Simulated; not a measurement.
# Sc2Al: tests of the settings, part 2 of 4

Aim, for Sc2Al: relax the cell with several choices of dispersion correction.

DFT PBE, scalar-relativistic, plane waves, PAW for the base; runs at other levels say so in their headings and inputs. Steps at another level of theory say so in their titles or inputs.

### 4 Relaxation, dispersion correction: D3(BJ)+ATM

Input file input.yaml:

```yaml
crystal:
  lattice:
    - [4.8926114005, 0.0, 0.0]
    - [-2.4463057002, 4.2371257637, 0.0]
    - [0.0, 0.0, 6.16142057]
  atoms:
    - { symbol: Sc, position: [0.0, 0.0, 0.0] }
    - { symbol: Sc, position: [0.0, 0.0, 0.5] }
    - { symbol: Sc, position: [0.3333333333, 0.6666666667, 0.75] }
    - { symbol: Sc, position: [0.6666666667, 0.3333333333, 0.25] }
    - { symbol: Al, position: [0.3333333333, 0.6666666667, 0.25] }
    - { symbol: Al, position: [0.6666666667, 0.3333333333, 0.75] }
basis:
  ecutwfc: 420
kpoints:
  mp_grid: { grid: [12, 12, 6] }
hamiltonian:
  xc: pbe
  dispersion: d3bjatm
scf:
  occupations: { method: gaussian, width: 0.1 }
output:
  forces: true
  stress: true
  eigenvalues: true
  write_density: true
  write_potential: true
  elf: true
  volumetric_format: npy
relax:
  adjacent_minimum: "off"
  f_tol: 0.01
  max_steps: 60
  cell: { stress_tol: 0.05 }
```

Launch:

```
> dft run input.yaml --threads 1 --pin off --max-ram 2560MiB --backend cpu --events-out ev --progress --plain --runs-dir out
```

The program printed:

```text
Warning: RAYON_NUM_THREADS=1 ignored (pool sized by the plan → 1); use --threads N
Engine: dft, aarch64-unknown-linux-gnu
Pseudopotentials: kind: paw
Pseudopotential: Sc, paw, valence charge 11, recommended cutoff 420 eV (normal), Sc.paw
Pseudopotential: Al, paw, valence charge 3, recommended cutoff 420 eV (normal), Al.paw
Functional definition: PBE
  parameter kappa = 0.804
  parameter beta = 0.06672455060314922
  exchange = pbe_x(kappa = kappa, mu = beta*pi^2/3)
  correlation = pbe_c(beta = beta)
Crystal: 6 atoms, lattice volume = 127.730 Å³
Basis set: ecut = 420 eV, 2463 PW (Γ), exchange–correlation on 72×72×90 points (8 copies of the dense FFT grid, shifted against one another)
Bands: 31, of which v1, the nominal top of the filled ones, is band 25 counted from 1 (24 counted from 0)
Symmetry: 24 space group operations
Space group: P63/mmc (ITA 194), of the structure as read, at distance tolerance 5.0e-5 Å
k-points: 76 of 864
Non-local potential: Sc, projectors of the file, l = 0: 3, l = 1: 2, l = 2: 3, l = 3: 1
Non-local potential: Al, projectors of the file, l = 0: 2, l = 1: 2, l = 2: 1
PAW form: soft (Blöchl's): semilocal exchange-correlation on the pseudo side does not see the compensation charge
PAW one-centre angular grid: Sc, 590 points (default); XC on 64 Gauss nodes
PAW one-centre angular grid: Al, 110 points (default); XC on 64 Gauss nodes
Initial density: superposition of atomic densities (neutral atoms: chi_scale 0, normalization atom), corrected by the library's trained network
Initial wavefunctions: pseudopotential atomic-orbital guess
Functional: x = pbe(κ = 0.804, μ = 0.2195149727645171), c = pbe(β = 0.06672455060314922)
SCF iter   1: F=—  HF=-9622.510209 eV  |F-HF|=—  |Δ(HF+E_count)|=         —  Δρ=3.64e-3  dr2=2.86e-2  ethr=1.77e-3  ⟨swp⟩=5.8  Hψ=10185  notcnv=0
preconditioner: auto → Kerker (q_TF=auto, 2.333 Å⁻¹)  [metal: Δε(μ)=0.014 eV  Ē_g=3.208 eV  σ=0.100 eV  W_gap=0.08  n_scr=22 (ndim 8)  ℏωp=13.9 eV  f_vac=0.000  D(μ)=7.34/eV (n_scr^D=72)]
SCF iter   2: F=—  HF=-9622.505143 eV  |F-HF|=—  |Δ(HF+E_count)|=   5.07e-3  Δρ=1.71e-3  dr2=5.53e-3  ethr=5.72e-5  ⟨swp⟩=1.6  Hψ=3107  notcnv=0
SCF iter   3: F=—  HF=-9622.504383 eV  |F-HF|=—  |Δ(HF+E_count)|=   7.60e-4  Δρ=3.93e-4  dr2=1.57e-4  ethr=1.11e-5  ⟨swp⟩=2.0  Hψ=2889  notcnv=0
SCF iter   4: F=—  HF=-9622.504416 eV  |F-HF|=—  |Δ(HF+E_count)|=   3.24e-5  Δρ=6.92e-5  dr2=4.63e-6  ethr=3.14e-7  ⟨swp⟩=2.0  Hψ=2900  notcnv=0
SCF iter   5: F=—  HF=-9622.504447 eV  |F-HF|=—  |Δ(HF+E_count)|=   3.18e-5  Δρ=1.19e-5  dr2=1.89e-7  ethr=9.25e-9  ⟨swp⟩=1.8  Hψ=2750  notcnv=0
SCF iter   6: F=-9622.504447 eV  HF=-9622.504447 eV  |F-HF|=8.07e-9  |Δ(HF+E_count)|=   1.90e-8  Δρ=2.98e-6  dr2=1.23e-8  ethr=2.00e-10  ⟨swp⟩=9.7  Hψ=13332  notcnv=0
SCF 1 converged in 6 iterations: F = -9622.504447 eV  dr2 = 1.23e-8
relax step   1: F+E_penalty+E_count = -9622.50444745 eV  Δ(F+E_penalty+E_count) = +0.000e0 eV  max|allowed force component| = 1.176e-17 eV/Å  Δτ_max = 0.0000 Å  P = -2.406 GPa  Ω = 127.730 Å³  (6 SCF iters, dr2 threshold 1.00e-7 eV, accepted)
Crystal: 6 atoms, lattice volume = 120.499 Å³
Basis set: ecut = 420 eV, 2325 PW (Γ), exchange–correlation on 72×72×90 points (8 copies of the dense FFT grid, shifted against one another)
Initial density: handed on by an earlier stage of this run
Initial wavefunctions: those handed on with the density
iter 1 solved again at ethr=2.55e-6 eV; its pass at ethr=3.10e-3 eV (dr2=1.27e-3 eV) is discarded
SCF iter   1: F=—  HF=-9622.523236 eV  |F-HF|=—  |Δ(HF+E_count)|=         —  Δρ=1.09e-3  dr2=1.34e-3  ethr=2.55e-6  ⟨swp⟩=2.4  Hψ=13656  notcnv=0
preconditioner: auto → Kerker (q_TF=auto, 2.356 Å⁻¹)  [metal: Δε(μ)=0.010 eV  Ē_g=3.281 eV  σ=0.100 eV  W_gap=0.05  n_scr=22 (ndim 8)  ℏωp=14.4 eV  f_vac=0.000  D(μ)=7.12/eV (n_scr^D=72)]
SCF iter   2: F=—  HF=-9622.522800 eV  |F-HF|=—  |Δ(HF+E_count)|=   4.36e-4  Δρ=6.95e-4  dr2=5.44e-4  ethr=2.55e-6  ⟨swp⟩=2.0  Hψ=2657  notcnv=0
SCF iter   3: F=—  HF=-9622.522697 eV  |F-HF|=—  |Δ(HF+E_count)|=   1.03e-4  Δρ=1.96e-4  dr2=5.52e-5  ethr=1.09e-6  ⟨swp⟩=2.1  Hψ=2808  notcnv=0
SCF iter   4: F=—  HF=-9622.522688 eV  |F-HF|=—  |Δ(HF+E_count)|=   8.64e-6  Δρ=8.88e-5  dr2=1.45e-5  ethr=1.10e-7  ⟨swp⟩=2.2  Hψ=3377  notcnv=0
SCF iter   5: F=—  HF=-9622.522686 eV  |F-HF|=—  |Δ(HF+E_count)|=   1.95e-6  Δρ=2.84e-5  dr2=1.51e-6  ethr=2.89e-8  ⟨swp⟩=2.2  Hψ=3202  notcnv=0
SCF iter   6: F=-9622.522686 eV  HF=-9622.522686 eV  |F-HF|=6.06e-8  |Δ(HF+E_count)|=   2.14e-7  Δρ=7.00e-6  dr2=9.43e-8  ethr=1.20e-9  ⟨swp⟩=9.3  Hψ=14187  notcnv=0
SCF 2 converged in 6 iterations: F = -9622.522686 eV  dr2 = 9.43e-8
relax step   2: F+E_penalty+E_count = -9622.52268601 eV  Δ(F+E_penalty+E_count) = -1.824e-2 eV  max|allowed force component| = 1.484e-17 eV/Å  Δτ_max = 0.0000 Å  P = +1.836 GPa  Ω = 120.499 Å³  energy of the carried Pulay correction = +1.591e-3 eV  (6 SCF iters, dr2 threshold 6.00e-7 eV, accepted)
Crystal: 6 atoms, lattice volume = 123.543 Å³
Basis set: ecut = 420 eV, 2391 PW (Γ), exchange–correlation on 72×72×90 points (8 copies of the dense FFT grid, shifted against one another)
iter 1 solved again at ethr=6.27e-7 eV; its pass at ethr=3.10e-3 eV (dr2=3.14e-4 eV) is discarded
SCF iter   1: F=—  HF=-9622.538989 eV  |F-HF|=—  |Δ(HF+E_count)|=         —  Δρ=5.05e-4  dr2=3.10e-4  ethr=6.27e-7  ⟨swp⟩=2.1  Hψ=14111  notcnv=0
preconditioner: auto → Kerker (q_TF=auto, 2.346 Å⁻¹)  [metal: Δε(μ)=0.003 eV  Ē_g=3.240 eV  σ=0.100 eV  W_gap=0.02  n_scr=22 (ndim 8)  ℏωp=14.2 eV  f_vac=0.000  D(μ)=7.30/eV (n_scr^D=72)]
SCF iter   2: F=—  HF=-9622.538929 eV  |F-HF|=—  |Δ(HF+E_count)|=   6.05e-5  Δρ=3.19e-4  dr2=1.29e-4  ethr=6.19e-7  ⟨swp⟩=1.1  Hψ=2363  notcnv=0
SCF iter   3: F=—  HF=-9622.538894 eV  |F-HF|=—  |Δ(HF+E_count)|=   3.45e-5  Δρ=6.73e-5  dr2=6.16e-6  ethr=2.58e-7  ⟨swp⟩=2.2  Hψ=3088  notcnv=0
iter 4 did not close the SCF: its close was put off for the readings that it lacked (scf_convergence_deferred on its scf_iter line)
SCF iter   4: F=-9622.538893 eV  HF=-9622.538893 eV  |F-HF|=9.02e-8  |Δ(HF+E_count)|=   1.39e-6  Δρ=1.49e-5  dr2=2.73e-7  ethr=1.23e-8  ⟨swp⟩=2.0  Hψ=3000  notcnv=0
iter 5 did not close the SCF: its close was put off for the readings that it lacked (scf_convergence_deferred on its scf_iter line)
SCF iter   5: F=-9622.538893 eV  HF=-9622.538893 eV  |F-HF|=1.08e-8  |Δ(HF+E_count)|=   6.44e-8  Δρ=3.36e-6  dr2=1.80e-8  ethr=5.46e-10  ⟨swp⟩=2.7  Hψ=4029  notcnv=0
SCF iter   6: F=-9622.538893 eV  HF=-9622.538893 eV  |F-HF|=1.35e-10  |Δ(HF+E_count)|=   2.91e-9  Δρ=5.75e-7  dr2=4.15e-10  ethr=3.59e-11  ⟨swp⟩=4.7  Hψ=12726  notcnv=0
SCF 3 converged in 6 iterations: F = -9622.538893 eV  dr2 = 4.15e-10
relax step   3: F+E_penalty+E_count = -9622.53889294 eV  Δ(F+E_penalty+E_count) = -1.621e-2 eV  max|allowed force component| = 7.806e-18 eV/Å  Δτ_max = 0.0000 Å  P = -0.083 GPa  Ω = 123.543 Å³  energy of the carried Pulay correction = +9.105e-4 eV  (6 SCF iters, dr2 threshold 6.00e-7 eV, accepted)
Crystal: 6 atoms, lattice volume = 123.409 Å³
iter 1 solved again at ethr=1.20e-9 eV; its pass at ethr=3.10e-3 eV (dr2=5.99e-7 eV) is discarded
SCF iter   1: F=—  HF=-9622.538935 eV  |F-HF|=—  |Δ(HF+E_count)|=         —  Δρ=2.32e-5  dr2=6.82e-7  ethr=1.20e-9  ⟨swp⟩=2.6  Hψ=12545  notcnv=0
preconditioner: auto → Kerker (q_TF=auto, 2.347 Å⁻¹)  [metal: Δε(μ)=0.003 eV  Ē_g=3.242 eV  σ=0.100 eV  W_gap=0.02  n_scr=22 (ndim 8)  ℏωp=14.2 eV  f_vac=0.000  D(μ)=7.28/eV (n_scr^D=72)]
SCF iter   2: F=—  HF=-9622.538961 eV  |F-HF|=—  |Δ(HF+E_count)|=   2.59e-5  Δρ=1.45e-5  dr2=2.75e-7  ethr=1.20e-9  ⟨swp⟩=1.9  Hψ=2610  notcnv=0
iter 3 did not close the SCF: its close was put off for the readings that it lacked (scf_convergence_deferred on its scf_iter line)
SCF iter   3: F=-9622.538961 eV  HF=-9622.538961 eV  |F-HF|=4.53e-9  |Δ(HF+E_count)|=   7.61e-8  Δρ=3.02e-6  dr2=1.26e-8  ethr=5.49e-10  ⟨swp⟩=2.0  Hψ=2953  notcnv=0
iter 4 did not close the SCF: its close was put off for the readings that it lacked (scf_convergence_deferred on its scf_iter line)
SCF iter   4: F=-9622.538961 eV  HF=-9622.538961 eV  |F-HF|=1.93e-10  |Δ(HF+E_count)|=   3.10e-9  Δρ=6.59e-7  dr2=5.53e-10  ethr=2.52e-11  ⟨swp⟩=2.0  Hψ=3034  notcnv=0
iter 5 did not close the SCF: its close was put off for the readings that it lacked (scf_convergence_deferred on its scf_iter line)
SCF iter   5: F=-9622.538961 eV  HF=-9622.538961 eV  |F-HF|=1.82e-11  |Δ(HF+E_count)|=  1.31e-10  Δρ=1.49e-7  dr2=3.16e-11  ethr=1.11e-12  ⟨swp⟩=2.5  Hψ=3886  notcnv=0
SCF iter   6: F=-9622.538961 eV  HF=-9622.538961 eV  |F-HF|=0.00e0  |Δ(HF+E_count)|=  3.64e-12  Δρ=2.44e-8  dr2=6.47e-13  ethr=1.00e-12  ⟨swp⟩=4.0  Hψ=9396  notcnv=0
SCF 4 converged in 6 iterations: F = -9622.538961 eV  dr2 = 6.47e-13
relax step   4: F+E_penalty+E_count = -9622.53896088 eV  Δ(F+E_penalty+E_count) = -6.794e-5 eV  max|allowed force component| = 2.891e-17 eV/Å  Δτ_max = 0.0000 Å  P = -0.003 GPa  Ω = 123.409 Å³  energy of the carried Pulay correction = +9.403e-4 eV  (6 SCF iters, accepted)
Initial wavefunctions: pseudopotential atomic-orbital guess (no wavefunctions were taken with the density)
iter 1 solved again at ethr=6.71e-8 eV; its pass at ethr=3.10e-3 eV (dr2=3.35e-5 eV) is discarded
SCF iter   1: F=—  HF=-9622.538064 eV  |F-HF|=—  |Δ(HF+E_count)|=         —  Δρ=4.76e-5  dr2=3.63e-7  ethr=6.71e-8  ⟨swp⟩=3.2  Hψ=15851  notcnv=0
SCF iter   2: F=—  HF=-9622.538091 eV  |F-HF|=—  |Δ(HF+E_count)|=   2.72e-5  Δρ=2.50e-5  dr2=1.01e-7  ethr=7.26e-10  ⟨swp⟩=3.0  Hψ=4519  notcnv=0
SCF iter   3: F=—  HF=-9622.538091 eV  |F-HF|=—  |Δ(HF+E_count)|=   1.94e-7  Δρ=2.65e-6  dr2=1.31e-9  ethr=2.02e-10  ⟨swp⟩=2.0  Hψ=4272  notcnv=0
iter 4 did not close the SCF: its close was put off for the readings that it lacked (scf_convergence_deferred on its scf_iter line)
SCF iter   4: F=-9622.538091 eV  HF=-9622.538091 eV  |F-HF|=2.91e-11  |Δ(HF+E_count)|=   1.86e-9  Δρ=2.07e-7  dr2=3.91e-11  ethr=2.62e-12  ⟨swp⟩=3.0  Hψ=4658  notcnv=0
iter 5 did not close the SCF: its close was put off for the readings that it lacked (scf_convergence_deferred on its scf_iter line)
SCF iter   5: F=-9622.538091 eV  HF=-9622.538091 eV  |F-HF|=5.46e-12  |Δ(HF+E_count)|=  3.82e-11  Δρ=4.11e-8  dr2=2.45e-12  ethr=1.00e-12  ⟨swp⟩=1.0  Hψ=2356  notcnv=0
SCF iter   6: F=-9622.538091 eV  HF=-9622.538091 eV  |F-HF|=3.64e-12  |Δ(HF+E_count)|=  1.82e-12  Δρ=1.08e-8  dr2=1.79e-13  ethr=1.00e-12  ⟨swp⟩=3.2  Hψ=7805  notcnv=0
SCF 5 converged in 6 iterations: F = -9622.538091 eV  dr2 = 1.79e-13
relax step   5: F+E_penalty+E_count = -9622.53809090 eV  Δ(F+E_penalty+E_count) = +8.700e-4 eV  max|allowed force component| = 2.352e-17 eV/Å  Δτ_max = 0.0000 Å  P = -0.007 GPa  Ω = 123.409 Å³  stress off target by 9.00e-3 GPa  SCF on the basis re-selected at this cell (its energy is not comparable with the rows above)  (6 SCF iters)
basis re-selected at this cell: Δ(F+E_penalty+E_count) = +8.700e-4 eV, ΔP = -0.005 GPa vs the last step (what re-selecting the basis moved, of the pressure what is left beyond the Pulay correction that the steps carried, after the strain that the cell walked since its last selection, with what the two solves' SCF thresholds leave and, on support functions, any second-order correction that the steps lacked; it is no measure of the basis error at this ecutwfc). This SCF's stress stands 9.00e-3 GPa from its target on what of the cell is left free (relax.cell.stress_tol is 5.00e-2 GPa) and its largest allowed force component is 2.35e-17 eV/Å (relax.f_tol is 1.00e-2 eV/Å): within both
SCF converged after 6 iterations
Free energy (F): -9622.538091 eV
Harris-Foulkes:  -9622.538091 eV  (|F-HF|=3.64e-12)
Internal energy: -9622.501676 eV  (E = F + TS)
E sigma→0 (E₀):  -9622.519883 eV
Entropy (-TS):   -0.036415 eV (-6.069 meV/atom)
Fermi energy:    9.517972 eV
--- Per-component energies (eV) ---
  E_band       = -633.187288
  E_kinetic    = 1091.764919
  E_local      = -3566.040976  (includes V_loc(G=0)·N_el)
  E_nonlocal   = 353.683642
  E_hartree    = 1267.994246
  E_xc         = -498.046012
  E_vxc        = -576.196927  (∫ρ·V_xc dr)
  E_paw        = -4757.473309  (= ΣΔE_a)
  E_vpaw       = -472.386490  (= ΣTr[D̂ρ^β])
  E_aug_tail   = 0.000038  (compensation charges beyond the density's cutoff)
  E_ewald      = -3512.174992
  E_disp       = -2.209232  (pairwise vdW)
  E_smearing   = -0.036415  (= −TS)
  E_closure    = -0.000000  (closes the sum)
  Σ components = -9622.538091   (vs F -9622.538091, Δ=0.00e0)
--- Forces (eV/Å), atoms counted from 1 ---
  atom   1  Sc     0.00000000     0.00000000     0.00000000
  atom   2  Sc    -0.00000000    -0.00000000     0.00000000
  atom   3  Sc     0.00000000     0.00000000     0.00000000
  atom   4  Sc    -0.00000000    -0.00000000    -0.00000000
  atom   5  Al    -0.00000000    -0.00000000    -0.00000000
  atom   6  Al     0.00000000     0.00000000     0.00000000
  max |Σ_I F_I| component: 4.63e-18 eV/Å
--- Stress (GPa, compression-positive) ---
       -0.006684      -0.000000      -0.000000
       -0.000000      -0.006684      -0.000000
       -0.000000      -0.000000      -0.008996
  P = ⅓ Tr σ = -0.0075 GPa (-0.075 kbar)
--- Band table (eV; the first three rows and the last of 76) ---
  k-point 0: bands = ["-39.9147", "-39.8480", "-39.8279", "-39.8105", "-18.7060", "-18.6556", "-18.6556", "-18.5182", "-18.5182", "-18.4996", "-18.4996", "-18.4611", "-18.4509", "-18.3981", "-18.3981", "-18.2761", "2.3018", "5.1341", "6.7598", "7.6643", "7.6643", "8.8295", "8.8423", "8.8423", "9.1138", "9.1138", "9.4604", "9.4604", "11.4513", "11.5763", "11.5763"]
  k-point 1: bands = ["-39.9110", "-39.8553", "-39.8239", "-39.8108", "-18.6803", "-18.6498", "-18.6498", "-18.5438", "-18.5438", "-18.4764", "-18.4764", "-18.4582", "-18.4552", "-18.4015", "-18.4015", "-18.3022", "2.4231", "4.7459", "7.1066", "7.7002", "7.7002", "8.5790", "8.5790", "8.8923", "9.3494", "9.3494", "9.4885", "9.4885", "11.4250", "11.5572", "11.6673"]
  k-point 2: bands = ["-39.9009", "-39.8700", "-39.8183", "-39.8120", "-18.6332", "-18.6332", "-18.6109", "-18.5770", "-18.5770", "-18.4718", "-18.4498", "-18.4498", "-18.4488", "-18.4115", "-18.4115", "-18.3678", "2.7768", "4.0289", "7.7579", "7.8088", "7.8088", "8.2546", "8.2546", "8.8839", "9.5585", "9.5585", "9.5637", "9.5637", "10.9326", "11.4987", "11.9185"]
  k-point 75: bands = ["-39.8713", "-39.8713", "-39.8291", "-39.8291", "-18.6718", "-18.6718", "-18.6057", "-18.6057", "-18.5269", "-18.5269", "-18.4622", "-18.4622", "-18.4130", "-18.4130", "-18.3524", "-18.3524", "4.7685", "4.7685", "6.5563", "6.5563", "7.0893", "7.0893", "8.8989", "8.8989", "9.8650", "9.8650", "10.1555", "10.1555", "10.6616", "10.6616", "11.1021"]
--- Relaxed structure (4 steps of the walk, 4 accepted, 1 SCFs on fresh bases) ---
  F+E_penalty+E_count = -9622.53809090 eV   max|allowed force component| = 2.352e-17 eV/Å   (the final SCF, on the basis selected at the relaxed cell)
  cell:  # Å, volume = 123.4086 Å³
    - [4.843253660072726, -2.857612996875197e-11, -1.2473614145783856e-33]
    - [-2.421626830011615, 4.1943807066092305, 7.99220791600524e-34]
    - [-9.425050528879297e-34, 2.5526178515714763e-34, 6.074917305241428]
  atoms:
    - { symbol: Sc, position: [8.880277089687096e-35, -2.9158225497308976e-35, 1.7591465238156984e-35] }
    - { symbol: Sc, position: [7.838957478786528e-35, 3.345896511857335e-35, 0.5] }
    - { symbol: Sc, position: [0.33333333333333326, 0.6666666666666666, 0.75] }
    - { symbol: Sc, position: [0.6666666666666666, 0.33333333333333337, 0.25] }
    - { symbol: Al, position: [0.33333333333333326, 0.6666666666666666, 0.25] }
    - { symbol: Al, position: [0.6666666666666666, 0.33333333333333337, 0.75] }
```

It took 1.8 min on 1 thread of Arm Neoverse V1, shared host; peak memory 0.54 GiB.

Relaxation path:

```csv
step,energy from step 1 (eV/cell),largest force component (eV/Å),pressure (GPa),volume (Å³)
1,0.0000,0.0000,-2.41,127.73
2,-0.0182,0.0000,1.84,120.50
3,-0.0344,0.0000,-0.08,123.54
4,-0.0345,0.0000,0.00,123.41
5,-0.0336,0.0000,-0.01,123.41
```

Step 1 is the start. Step 5 repeats the geometry before it on a plane-wave basis chosen anew for that cell, so its energy need not be comparable with the rows above.

|  | before | after | change |
| --- | --- | --- | --- |
| a (Å) | 4.893 | 4.843 | -1.0 % |
| b (Å) | 4.893 | 4.843 | -1.0 % |
| c (Å) | 6.161 | 6.075 | -1.4 % |
| volume (Å³/atom) | 21.29 | 20.57 | -3.4 % |
| shortest distance (Å) | 2.825 | 2.796 | -1.0 % |
| space group (0.01 Å) | P6_3/mmc | P6_3/mmc | same |

Forces and stress were held to the start's 24 operations: a distortion of lower symmetry was not tested.

Density in a lattice plane of the grid's cell (edges 4.84 and 6.07 Å, at 0.333 of the third edge), which holds Sc and Al.

Ten even steps from ' ' (0.07 e/Å³) to '@' (7.33 e/Å³):
```
                                        
                                        
                                        
                                        
                                        
                                        
                                        
                                        
                                        
                                        
                                        
                                        
                      ..::----::        
                    ..--**%%%%++::      
                    ..==%%@@@@##--      
                    ..--**%%%%++::      
                      ..::==--::        
                                        
                                        
                                        
```
Columns run along the first of these edges and rows up along the second, over one cell in 20 and 20 even steps from the bottom left corner. Atoms in the plane (fractional): Sc at (0.67, 0.25), Al at (0.67, 0.75).

ELF in the same plane.

Ten even steps from ' ' (0.03) to '@' (0.79):
```
==::........--++**##%%%%%%####%%%%%%##**
++--::....::==**##%%%%%%######%%%%%%%%##
**==::::::--++##%%@@%%**--..::==##%%%%%%
##==--::::--++##%%@@##::        ==%%@@%%
##++--::::--++##%%%%**..  --::  ::##@@%%
##==--::::--++##%%@@##::  ..    ==%%@@%%
**==::::::--++##%%@@%%**--..::==##%%%%%%
++--::....::==**##%%%%%%##**##%%%%%%%%##
==::........--++**##%%%%%%####%%%%%%##**
--::......::--==++**++++======++++**++++
==--::::::----====--::............::====
++++++++++++++++--..  ..--====::    ::==
**############++::  ::++%%@@@@%%==....--
##%%@@@@@@@@%%++::..++%%%%++**%%%%--..--
##@@@@@@@@@@%%++::..**%%++..::##@@==..--
##%%@@@@@@@@%%++::..++%%%%++**%%%%--..--
**############++::  ::++%%@@@@##==....--
++++++++++++++++--..  ..::==--::    ::==
==--::::::--======--::............::====
--::......::--==++****++======++++**++++
```
Columns run along the first of these edges and rows up along the second, over one cell in 20 and 20 even steps from the bottom left corner. Atoms in the plane (fractional): Sc at (0.67, 0.25), Al at (0.67, 0.75).

Both are smooth fields of the valence electrons: close to the nuclei they are not physical.

Maxima of ELF outside the ion cores: 0.81 on the Al–Sc line, 1.1 Å from Al; 0.81 beside Al, off the lines to its neighbours, 1.3 Å from Al.

Read-out: -1603.7533 eV/atom at zero smearing, volume 20.57 Å³/atom and no gap on the mesh.

[end of part 2 of 4]
